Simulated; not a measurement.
# LiBe and its free atoms: cohesive energy from free atoms from a Python script

How large is the cohesive energy of LiBe? Aim: a cohesive energy from free atoms, for LiBe and its free atoms, run from a script.

Computed with an electronic-structure code, driven from Python. Level of theory: DFT PBE, plane waves, PAW.

## Step 1: The structure

LiBe Pm-3m: It takes space group Pm-3m (No. 221, cubic). The conventional cell has a = 2.811 Å, b = 2.811 Å, c = 2.811 Å, α = 90.00°, β = 90.00°, γ = 90.00°. Li (site symmetry m-3m) is surrounded by 8 Be at 2.43 Å. Be (site symmetry m-3m) is surrounded by 8 Li at 2.43 Å.

Li Pmmm: The structure is orthorhombic, space group Pmmm (No. 47). Conventional cell: a = 10.000 Å, b = 10.500 Å, c = 11.000 Å, α = 90.00°, β = 90.00°, γ = 90.00°.

Be Pmmm: The structure is orthorhombic, space group Pmmm (No. 47). The conventional cell has a = 10.000 Å, b = 10.500 Å, c = 11.000 Å, α = 90.00°, β = 90.00°, γ = 90.00°.

The script holds or builds the structure itself.

## Step 2: The code

Contents of libe.py:

```python
"""Cohesive energy of LiBe from free atoms."""

from collections import Counter
import warnings

import dft as az

XC = "pbe"
SCF_TOL = 1e-09
CUTOFF = 460
KSPACING = 0.3
OCCUPATIONS = "fermi_dirac"
WIDTH_EV = 0.02

PHASES = {
    "LiBe": (
        [[2.811153, 0.0, 0.0], [0.0, 2.811153, 0.0], [0.0, 0.0, 2.811153]],
        [
            ("Li", [0.0, 0.0, 0.0]),
            ("Be", [0.5, 0.5, 0.5]),
        ],
    ),
}


def build(vectors, sites):
    crystal = az.Crystal(lattice=az.Lattice.of(vectors))
    for symbol, position in sites:
        crystal = crystal.atom(symbol, position)
    return crystal


def counts(outcome):
    return Counter(site.symbol for site in outcome.lattice.sites)

UNPAIRED = {"Li": 1, "Be": 0}  # unpaired electrons of the free atoms


def solve(name, crystal):
    calc = (
        crystal.calculation()
        .functional(XC)
        .scf(tolerance=SCF_TOL)
        .basis(CUTOFF)
        .kpoints(spacing=KSPACING)
        .occupations(OCCUPATIONS, width=WIDTH_EV)
    )
    if name.endswith(" atom"):
        calc = calc.kpoints(1, 1, 1).occupations("fermi_dirac", width=0.01)
        if UNPAIRED[name.split()[0]]:
            calc = calc.spin("collinear")
        return calc.run(threads=1)
    calc = calc.relax(force_tolerance=0.02, cell=True)
    return calc.run(threads=1)

warnings.simplefilter("ignore", az.DeckWarning)

phases = {name: build(*cell) for name, cell in PHASES.items()}
# a box with unlike edges lets an open shell break the spherical symmetry
for element, moment in UNPAIRED.items():
    phases[f"{element} atom"] = az.Lattice.orthorhombic(10.0, 10.5, 11.0).atom(element, (0.5, 0.5, 0.5), moment=moment or None)

done = {}
for name, crystal in phases.items():
    done[name] = solve(name, crystal)
    print(f"{name}: {done[name].report['energy_sigma0_ev']:.4f} eV, {len(done[name].lattice.sites)} atoms")

for element in UNPAIRED:
    atom = done[f"{element} atom"].report
    print(f"{element} atom: {atom['energy_sigma0_ev']:.4f} eV, moment {atom['magnetization_mub']:.2f} muB")
solid = done["LiBe"]
n = counts(solid)
binding = (sum(k * done[f"{e} atom"].report["energy_sigma0_ev"] for e, k in n.items()) - solid.report["energy_sigma0_ev"]) / sum(n.values())
print(f"cohesive energy {binding:.3f} eV/atom = {96.4853 * binding:.0f} kJ/mol of atoms (no zero-point energy)")
```

## Step 3: The calls as engine input

The package turns the script's settings into the engine's input (first run):

```yaml
crystal:
  lattice:
    - [2.811153, 0.0, 0.0]
    - [0.0, 2.811153, 0.0]
    - [0.0, 0.0, 2.811153]
  atoms:
    - { symbol: Li, position: [0.0, 0.0, 0.0] }
    - { symbol: Be, position: [0.5, 0.5, 0.5] }
basis:
  ecutwfc: 460.0
kpoints:
  mp_grid:
    kspacing: 0.3
hamiltonian:
  xc: pbe
scf:
  convergence:
    dr2_threshold: 1.0e-09
  occupations:
    method: fermi_dirac
    width: 0.02
relax:
  f_tol: 0.02
  cell: {}
```

## Step 4: Running it

Command:

```console
> python libe.py
```

Log:

```text
LiBe: -296.7066 eV, 2 atoms
Li atom: -203.0939 eV, 1 atoms
Be atom: -89.0341 eV, 1 atoms
Li atom: -203.0939 eV, moment 1.00 muB
Be atom: -89.0341 eV, moment 0.00 muB
cohesive energy 2.289 eV/atom = 221 kJ/mol of atoms (no zero-point energy)
```

Run time: 21 s. Hardware: 1 thread of Arm Neoverse V2, shared host; peak memory 0.86 GiB.

## Step 5: What changed from run to run

The engine's inputs for the other runs:

Run 2, against run 1:

```diff
@@ -3,3 +3,3 @@
-    - [2.811153, 0.0, 0.0]
-    - [0.0, 2.811153, 0.0]
-    - [0.0, 0.0, 2.811153]
+    - [10.0, 0.0, 0.0]
+    - [0.0, 10.5, 0.0]
+    - [0.0, 0.0, 11.0]
@@ -7,2 +7 @@
-    - { symbol: Li, position: [0.0, 0.0, 0.0] }
-    - { symbol: Be, position: [0.5, 0.5, 0.5] }
+    - { symbol: Li, position: [0.5, 0.5, 0.5], spin: 1.0 }
@@ -13 +12 @@
-    kspacing: 0.3
+    grid: [1, 1, 1]
@@ -15,0 +15,2 @@
+magnetization:
+  spin_polarized: true
@@ -21,4 +22 @@
-    width: 0.02
-relax:
-  f_tol: 0.02
-  cell: {}
+    width: 0.01
```

Run 3, against run 1:

```diff
@@ -3,3 +3,3 @@
-    - [2.811153, 0.0, 0.0]
-    - [0.0, 2.811153, 0.0]
-    - [0.0, 0.0, 2.811153]
+    - [10.0, 0.0, 0.0]
+    - [0.0, 10.5, 0.0]
+    - [0.0, 0.0, 11.0]
@@ -7 +6,0 @@
-    - { symbol: Li, position: [0.0, 0.0, 0.0] }
@@ -13 +12 @@
-    kspacing: 0.3
+    grid: [1, 1, 1]
@@ -21,4 +20 @@
-    width: 0.02
-relax:
-  f_tol: 0.02
-  cell: {}
+    width: 0.01
```

## Step 6: The engine's runs

From the records of these 3 runs:

```
run   kind of run          system  space group at the end  k spacing  width (eV)     k mesh  energy (eV/atom)  final volume (Å³/atom)  gap on the mesh (eV)  moment (μB/cell)  SCF cycles in all  CPU time (s)
  1    relaxation  LiBe (2 atoms)                   Pm-3m        0.3        0.02    not set         -148.3533                   11.19                  0.00              0.00                 16           1.4
  2  single point     Li (1 atom)                    Pmmm    not set        0.01  [1, 1, 1]         -203.0939                 1155.00                  1.92              1.00                  9            18
  3  single point     Be (1 atom)                    Pmmm    not set        0.01  [1, 1, 1]          -89.0341                 1155.00                     -              0.00                  6           1.4
```

Energies are extrapolated to zero smearing width, as in the script. Totals carry meaning only in balanced differences at one level of theory.

## Step 7: How the relaxation of run 1 went

Step by step:

| step | energy from step 1 (eV/cell) | largest force component (eV/Å) | pressure (GPa) | volume (Å³) |
| --- | --- | --- | --- | --- |
| 1 | 0.0000 | 0.0000 | 0.34 | 22.22 |
| 2 | -0.0001 | 0.0000 | 0.10 | 22.33 |
| 3 | -0.0002 | 0.0000 | 0.00 | 22.37 |
| 4 | -0.0002 | 0.0000 | 0.00 | 22.37 |

Step 1 is the start. Step 4 repeats the geometry before it on a plane-wave basis chosen anew for that cell, so its energy need not be comparable with the rows above.

|  | before | after | change |
| --- | --- | --- | --- |
| a (Å) | 2.811 | 2.818 | +0.2 % |
| b (Å) | 2.811 | 2.818 | +0.2 % |
| c (Å) | 2.811 | 2.818 | +0.2 % |
| volume (Å³/atom) | 11.11 | 11.19 | +0.7 % |
| shortest distance (Å) | 2.435 | 2.440 | +0.2 % |
| space group (0.01 Å) | Pm-3m | Pm-3m | same |

The run keeps the 48 symmetry operations of the start, so it could not have lowered the symmetry.

## Step 8: Results

| quantity | value |
| --- | --- |
| cohesive energy, no zero point | 2.289 eV/atom |
| runs compared | 3 |

**Reading.** The dearest, run 2, took some 13 times as long as run 3. In run 1, the volume grew by 0.7 % over 2 moves, and the space group stayed Pm-3m. For the metals among these cells the mesh is coarse, so their volumes and pressures are rough. The program warned that this SCF threshold is loose for forces or stresses. Free atoms in a box carry small image and symmetry errors, and spin-orbit coupling is left out. Whether this is the phase that is stable at ambient conditions was not tested.
